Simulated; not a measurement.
# F₂H₄O₂Si₂: single points with varied inputs, part 2 of 2

Gaussian basis; the settings change from run to run. Earlier steps stand in the parts before.

### 7 B3LYP/cc-pVTZ

This run has unrestricted orbitals, D3(BJ) dispersion.

Contents of in.yaml:

```yaml
crystal:
  periodic: [false, false, false]
  atoms:
    - {symbol: O, position_ang: [1.002998, -1.674180, -0.099102]}
    - {symbol: Si, position_ang: [0.288242, -0.368287, 0.573579]}
    - {symbol: O, position_ang: [-0.970899, -0.879281, 1.462050]}
    - {symbol: F, position_ang: [1.384763, 0.357303, 1.484632]}
    - {symbol: Si, position_ang: [-0.562060, 1.185323, -0.958300]}
    - {symbol: F, position_ang: [0.637749, 1.628756, -1.933759]}
    - {symbol: H, position_ang: [1.907464, -1.593577, -0.406491]}
    - {symbol: H, position_ang: [-0.890002, -1.691529, 1.966502]}
    - {symbol: H, position_ang: [-1.086191, 2.403406, -0.290942]}
    - {symbol: H, position_ang: [-1.628964, 0.580966, -1.795270]}
basis:
  gaussian: {orbitals: cc-pVTZ}
magnetization: {spin_polarized: true, initial_magnetization: 0}
hamiltonian: {xc: {name: B3LYP}, dispersion: d3bj}
output: {forces: true}
```

On the command line:

```sh
> dft run in.yaml --threads 4 --pin off --events-out ev --progress --plain --max-ram 10444MiB
```

Log (excerpt; [...] marks lines left out):

```text
Functional definition: B3LYP
  name "B3LYP"
  cite "Stephens, Devlin, Chabalowski & Frisch, J. Phys. Chem. 98, 11623 (1994) doi:10.1021/j100096a001"
  cite "Becke, Phys. Rev. A 38, 3098 (1988) doi:10.1103/PhysRevA.38.3098"
  cite "Lee, Yang & Parr, Phys. Rev. B 37, 785 (1988) doi:10.1103/PhysRevB.37.785"
  cite "Vosko, Wilk & Nusair, Can. J. Phys. 58, 1200 (1980) doi:10.1139/p80-159"
[...]
1434 factors; their error is unknown
[...]
mean field -25359.91534365 eV, -931.9596993112 hartree, gradient 4.5e-5 eV, S^2 0.000000; 0 other end points of the search recorded, 0 dependent functions left out
[...]
reference -25359.91561282 eV, -931.9597092030 hartree; 33, 33 occupied and 211, 211 virtual orbitals, 1434 factors
Total energy: -25360.29248647 eV, -931.9735590541 hartree
Atom 0 at     1.002998    -1.674180    -0.099102 Å, force     0.148943    -0.319127    -0.153843 eV/Å
Atom 1 at     0.288242    -0.368287     0.573579 Å, force    -0.205376     0.214091    -0.337471 eV/Å
Atom 2 at    -0.970899    -0.879281     1.462050 Å, force    -0.318474    -0.103927     0.208155 eV/Å
Atom 3 at     1.384763     0.357303     1.484632 Å, force     0.359914     0.241569     0.305947 eV/Å
Atom 4 at    -0.562060     1.185323    -0.958300 Å, force    -0.413528    -0.093719     0.267167 eV/Å
Atom 5 at     0.637749     1.628756    -1.933759 Å, force     0.367105     0.136269    -0.300239 eV/Å
Atom 6 at     1.907464    -1.593577    -0.406491 Å, force     0.049888    -0.018563    -0.029830 eV/Å
Atom 7 at    -0.890002    -1.691529     1.966502 Å, force    -0.017995    -0.045471     0.039496 eV/Å
Atom 8 at    -1.086191     2.403406    -0.290942 Å, force     0.007034    -0.029900    -0.019949 eV/Å
Atom 9 at    -1.628964     0.580966    -1.795270 Å, force     0.022488     0.018779     0.020566 eV/Å
Dipole moment:     0.011155    -0.319278     0.082971 e Å
```

Run time: 12 s. Hardware: 4 threads of AMD EPYC 7R43, shared host; peak memory 0.89 GiB.

Largest force 0.531 eV/Å, dipole 1.59 D, ⟨S²⟩ 0.000.

### 8 wPBEh/STO-3G

This run has atoms shaken by 0.03 Å, a point charge of 0.50 e beside it.

Contents of in.yaml:

```yaml
crystal:
  periodic: [false, false, false]
  atoms:
    - {symbol: O, position_ang: [0.978199, -1.631760, -0.137764]}
    - {symbol: Si, position_ang: [0.324297, -0.316404, 0.601513]}
    - {symbol: O, position_ang: [-0.951556, -0.866032, 1.511896]}
    - {symbol: F, position_ang: [1.435728, 0.383479, 1.489759]}
    - {symbol: Si, position_ang: [-0.562830, 1.157367, -0.971209]}
    - {symbol: F, position_ang: [0.651115, 1.603021, -1.959536]}
    - {symbol: H, position_ang: [1.930369, -1.607680, -0.415868]}
    - {symbol: H, position_ang: [-0.903217, -1.657457, 1.942576]}
    - {symbol: H, position_ang: [-1.072753, 2.382125, -0.326925]}
    - {symbol: H, position_ang: [-1.572186, 0.589979, -1.810176]}
basis:
  gaussian: {orbitals: STO-3G, point_charges: [{charge: 0.50, position_ang: [4.942, -0.723, 0.834]}]}
hamiltonian: {xc: {name: wPBEh}}
```

Launched as before.

Log (excerpt; [...] marks lines left out):

```text
Functional definition: wPBEh
  name "wPBEh"
  cite "Heyd, Scuseria & Ernzerhof, J. Chem. Phys. 118, 8207 (2003) doi:10.1063/1.1564060"
  cite "Krukau, Vydrov, Izmaylov & Scuseria, J. Chem. Phys. 125, 224106 (2006) doi:10.1063/1.2404663"
  cite "Heyd & Scuseria, J. Chem. Phys. 120, 7274 (2004) doi:10.1063/1.1668634"
  cite "Ernzerhof & Perdew, J. Chem. Phys. 109, 3313 (1998) doi:10.1063/1.476928"
  cite "Perdew, Burke & Ernzerhof, Phys. Rev. Lett. 77, 3865 (1996) doi:10.1103/PhysRevLett.77.3865"
  parent pbe
[...]
529 factors; integrals over basis functions are off by at most 3.2e-5 eV
84 factors; integrals over basis functions are off by at most 1.9e-7 eV
[...]
mean field -25017.05860239 eV, -919.3599464665 hartree, gradient 2.3e-5 eV, S^2 0.000000; 0 other end points of the search recorded, 0 dependent functions left out
reference -25017.05862495 eV, -919.3599472954 hartree; 33, 33 occupied and 9, 9 virtual orbitals, 529 factors
Total energy: -25017.05862495 eV, -919.3599472954 hartree
```

Run time: 0.95 s. Hardware: 4 threads of AMD EPYC 7R43, shared host.

### 9 HSE06/def2-TZVPP

Options: finite nuclei.

Contents of in.yaml:

```yaml
crystal:
  periodic: [false, false, false]
  atoms:
    - {symbol: O, position_ang: [1.002998, -1.674180, -0.099102]}
    - {symbol: Si, position_ang: [0.288242, -0.368287, 0.573579]}
    - {symbol: O, position_ang: [-0.970899, -0.879281, 1.462050]}
    - {symbol: F, position_ang: [1.384763, 0.357303, 1.484632]}
    - {symbol: Si, position_ang: [-0.562060, 1.185323, -0.958300]}
    - {symbol: F, position_ang: [0.637749, 1.628756, -1.933759]}
    - {symbol: H, position_ang: [1.907464, -1.593577, -0.406491]}
    - {symbol: H, position_ang: [-0.890002, -1.691529, 1.966502]}
    - {symbol: H, position_ang: [-1.086191, 2.403406, -0.290942]}
    - {symbol: H, position_ang: [-1.628964, 0.580966, -1.795270]}
basis:
  gaussian: {orbitals: def2-TZVPP, nuclear_model: gaussian}
hamiltonian: {xc: {name: HSE06}}
output: {forces: true}
```

Launched as before.

Log (excerpt; [...] marks lines left out):

```text
Functional definition: HSE06
  name "HSE06"
  cite "Heyd, Scuseria & Ernzerhof, J. Chem. Phys. 118, 8207 (2003) doi:10.1063/1.1564060"
  cite "Krukau, Vydrov, Izmaylov & Scuseria, J. Chem. Phys. 125, 224106 (2006) doi:10.1063/1.2404663"
  cite "Heyd & Scuseria, J. Chem. Phys. 120, 7274 (2004) doi:10.1063/1.1668634"
  cite "Ernzerhof & Perdew, J. Chem. Phys. 109, 3313 (1998) doi:10.1063/1.476928"
  cite "Perdew, Burke & Ernzerhof, Phys. Rev. Lett. 77, 3865 (1996) doi:10.1103/PhysRevLett.77.3865"
  parent pbe
[...]
  # The whole range is PBE's own exchange, as in plane waves. The composition of these papers is wPBEh.
[...]
1432 factors; their error is unknown
111 factors; integrals over basis functions are off by at most 4.3e-7 eV
[...]
Atom 0 at     1.002998    -1.674180    -0.099102 Å, force     0.093558    -0.008853    -0.036007 eV/Å
Atom 1 at     0.288242    -0.368287     0.573579 Å, force     0.003737     0.006922    -0.002932 eV/Å
Atom 2 at    -0.970899    -0.879281     1.462050 Å, force    -0.001726    -0.084526     0.061080 eV/Å
Atom 3 at     1.384763     0.357303     1.484632 Å, force     0.004898     0.007757     0.010774 eV/Å
Atom 4 at    -0.562060     1.185323    -0.958300 Å, force    -0.000735     0.004427    -0.004154 eV/Å
Atom 5 at     0.637749     1.628756    -1.933759 Å, force     0.000963     0.007204    -0.008259 eV/Å
Atom 6 at     1.907464    -1.593577    -0.406491 Å, force    -0.084969    -0.010481     0.026418 eV/Å
Atom 7 at    -0.890002    -1.691529     1.966502 Å, force    -0.012703     0.075563    -0.045097 eV/Å
Atom 8 at    -1.086191     2.403406    -0.290942 Å, force    -0.002660    -0.002402    -0.003275 eV/Å
Atom 9 at    -1.628964     0.580966    -1.795270 Å, force    -0.000363     0.004388     0.001452 eV/Å
Dipole moment:     0.000405    -0.317645     0.081267 e Å
```

Run time: 8 s. Hardware: 4 threads of AMD EPYC 7R43, shared host; peak memory 0.85 GiB.

Largest force 0.104 eV/Å, dipole 1.57 D.

### 10 PBE0/def2-SVP

Set apart from the defaults: D3(BJ) dispersion, relativity set to scalar, the search for lower states set to full.

in.yaml: that of step 9 with these lines changed.

```diff
@@ -14,4 +14,5 @@
 basis:
-  gaussian: {orbitals: def2-TZVPP, nuclear_model: gaussian}
-hamiltonian: {xc: {name: HSE06}}
+  gaussian: {orbitals: def2-SVP}
+hamiltonian: {xc: {name: PBE0}, dispersion: d3bj, pseudopotentials: {relativity: scalar}}
+scf: {lower_state_search: full}
 output: {forces: true}
```

Same command.

Log (excerpt; [...] marks lines left out):

```text
Functional definition: PBE0
  name "PBE0"
  cite "Adamo & Barone, J. Chem. Phys. 110, 6158 (1999) doi:10.1063/1.478522"
  cite "Perdew, Burke & Ernzerhof, Phys. Rev. Lett. 77, 3865 (1996) doi:10.1103/PhysRevLett.77.3865"
  parent pbe
[...]
1051 factors; integrals over basis functions are off by at most 1.0e-3 eV
[...]
mean field -25361.67159931 eV, -932.0242405164 hartree, gradient 3.1e-5 eV, S^2 0.000000; 0 other end points of the search recorded, 0 dependent functions left out
[...]
reference -25361.67162529 eV, -932.0242414711 hartree; 33, 33 occupied and 79, 79 virtual orbitals, 1051 factors
Total energy: -25361.85719822 eV, -932.0310611502 hartree
Relativity: scalar
Atom 0 at     1.002998    -1.674180    -0.099102 Å, force     0.117823    -0.500913    -0.200444 eV/Å
Atom 1 at     0.288242    -0.368287     0.573579 Å, force    -0.470757     0.297254    -0.705869 eV/Å
Atom 2 at    -0.970899    -0.879281     1.462050 Å, force    -0.533562    -0.027057     0.242540 eV/Å
Atom 3 at     1.384763     0.357303     1.484632 Å, force     0.655836     0.444927     0.545282 eV/Å
Atom 4 at    -0.562060     1.185323    -0.958300 Å, force    -0.504148    -0.330341     0.607889 eV/Å
Atom 5 at     0.637749     1.628756    -1.933759 Å, force     0.695908     0.228599    -0.536580 eV/Å
Atom 6 at     1.907464    -1.593577    -0.406491 Å, force     0.155440     0.011197    -0.061262 eV/Å
Atom 7 at    -0.890002    -1.691529     1.966502 Å, force     0.034663    -0.145151     0.087630 eV/Å
Atom 8 at    -1.086191     2.403406    -0.290942 Å, force    -0.055970     0.085925     0.071963 eV/Å
Atom 9 at    -1.628964     0.580966    -1.795270 Å, force    -0.095234    -0.064439    -0.051147 eV/Å
Dipole moment:     0.025163    -0.352470     0.106891 e Å
```

Wall time 3.1 s (4 threads of AMD EPYC 7R43, shared host).

Largest force 0.962 eV/Å, dipole 1.77 D.

### 11 The runs in one table

```csv
level,charge,multiplicity,geometry,functions,energy (eV),time
BLYP/def2-mTZVP,-1,2,"scaled, point charge",142,-25352.757,2.9 s
revPBE/6-31G,0,1,"relaxed, point charge",70,-25340.554,0.9 s
CAM-B3LYP/def2-mTZVP,0,3,"relaxed, point charge",142,-25350.846,13 s
wB97X-V/def2-SVP,0,1,relaxed,112,-25335.385,2.1 s
PBE/aug-cc-pVTZ,0,1,shaken,376,-25323.470,22 s
B3LYP/cc-pVTZ,0,1,relaxed,244,-25360.292,12 s
wPBEh/STO-3G,0,1,"shaken, point charge",42,-25017.059,0.95 s
HSE06/def2-TZVPP,0,1,relaxed,264,-25342.522,8 s
PBE0/def2-SVP,0,1,relaxed,112,-25361.857,3.1 s
```

### 12 Results

What follows sums up all 2 parts.

| quantity | value |
| --- | --- |
| runs | 9 |
| quickest | revPBE/6-31G, 0.9 s |
| slowest | PBE/aug-cc-pVTZ, 22 s |
| spread of total energies, same state and geometry | 26.5 eV |
| dipole, same state and geometry | 1.57 to 1.77 D |

What this shows: PBE/aug-cc-pVTZ took 24 times as long as revPBE/6-31G. The jobs differ in tasks and options as well as level. Some of these runs are scalar-relativistic and others not, which shifts the totals of all-electron atoms past neon by eV; core potentials, where a basis has them, take the core out of the total altogether. At the PBE0-D4/def2-TZVP geometry and in the same state, runs without warnings or point charges leave forces up to 0.96 eV/Å (PBE0/def2-SVP), against 84.8 eV/Å where the atoms were moved. At that geometry and state the dipole changes by 13 % between the lowest and highest value.
